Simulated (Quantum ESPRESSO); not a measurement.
Crystal: Ca2Si.

```
Ca Si
1.0
     0.00000    3.58523    3.58523
     3.58523    0.00000    3.58523
     3.58523    3.58523    0.00000
Ca Si
2 1
Direct
  0.75347 0.73759 0.73757
  0.25229 0.26526 0.24286
  0.99424 0.99714 0.01957
```

The cell comes from a database or a generator and needn't be the stable form of this composition.

| Property | Result |
| --- | --- |
| Program | Quantum ESPRESSO 7.5 |
| Task | relaxation of the atoms |
| Functional | PW91 |
| Potentials or basis | SSSP 1.3 efficiency PBE |
| Cutoff | 748 eV |
| Density cutoff | 5987 eV |
| k mesh | 3 × 3 × 3 |
| Occupations | gaussian, width 0.136 eV |
| Spin | no spin polarisation |

At the start: volume 30.72 Å³/atom.

Where does the relaxation end?

Over 23 steps the energy falls by 18.6 meV/atom; space group Fm-3m (No. 225, to 0.05 Å).

Step by step:
| step | energy change (eV) | largest force (eV/Å) |
| --- | --- | --- |
| 1 | 0.0000 | 0.4955 |
| 2 | -0.0050 | 0.4729 |
| 3 | -0.0140 | 0.4293 |
| 4 | -0.0254 | 0.3668 |
| 5 | -0.0371 | 0.2886 |
| 6 | -0.0471 | 0.1980 |
| 7 | -0.0541 | 0.0886 |
| 8 | -0.0551 | 0.0493 |
| 9 | -0.0555 | 0.0300 |
| 10 | -0.0555 | 0.0295 |
| 11 | -0.0555 | 0.0293 |
| 12 | -0.0555 | 0.0289 |
| 13 | -0.0555 | 0.0284 |
| 14 | -0.0555 | 0.0278 |
| 15 | -0.0555 | 0.0270 |
| 16 | -0.0556 | 0.0260 |
| 17 | -0.0556 | 0.0248 |
| 18 | -0.0556 | 0.0234 |
| 19 | -0.0556 | 0.0215 |
| 20 | -0.0556 | 0.0192 |
| 21 | -0.0556 | 0.0167 |
| 22 | -0.0556 | 0.0134 |
| 23 | -0.0557 | 0.0096 |

Final structure:
```
CELL_PARAMETERS angstrom
0.00000 3.58523 3.58523
3.58523 0.00000 3.58523
3.58523 3.58523 0.00000
ATOMIC_POSITIONS crystal
Ca 0.74982 0.74971 0.75009
Ca 0.25011 0.25010 0.24982
Si 0.00007 0.00018 0.00010
```

Caveat: the k mesh is coarse (spacing up to 0.51 Å⁻¹), so the values aren't converged; the potentials were made for another functional, which shifts forces and pressure.

The PW91 relaxation behind this (3 atoms in its input) took 5.2 min of wall time on one thread of Intel Xeon Platinum 8488C (Sapphire Rapids). Launch command: `OMP_NUM_THREADS=1 pw.x -in pw.in > pw.out`. The host was shared with other jobs.
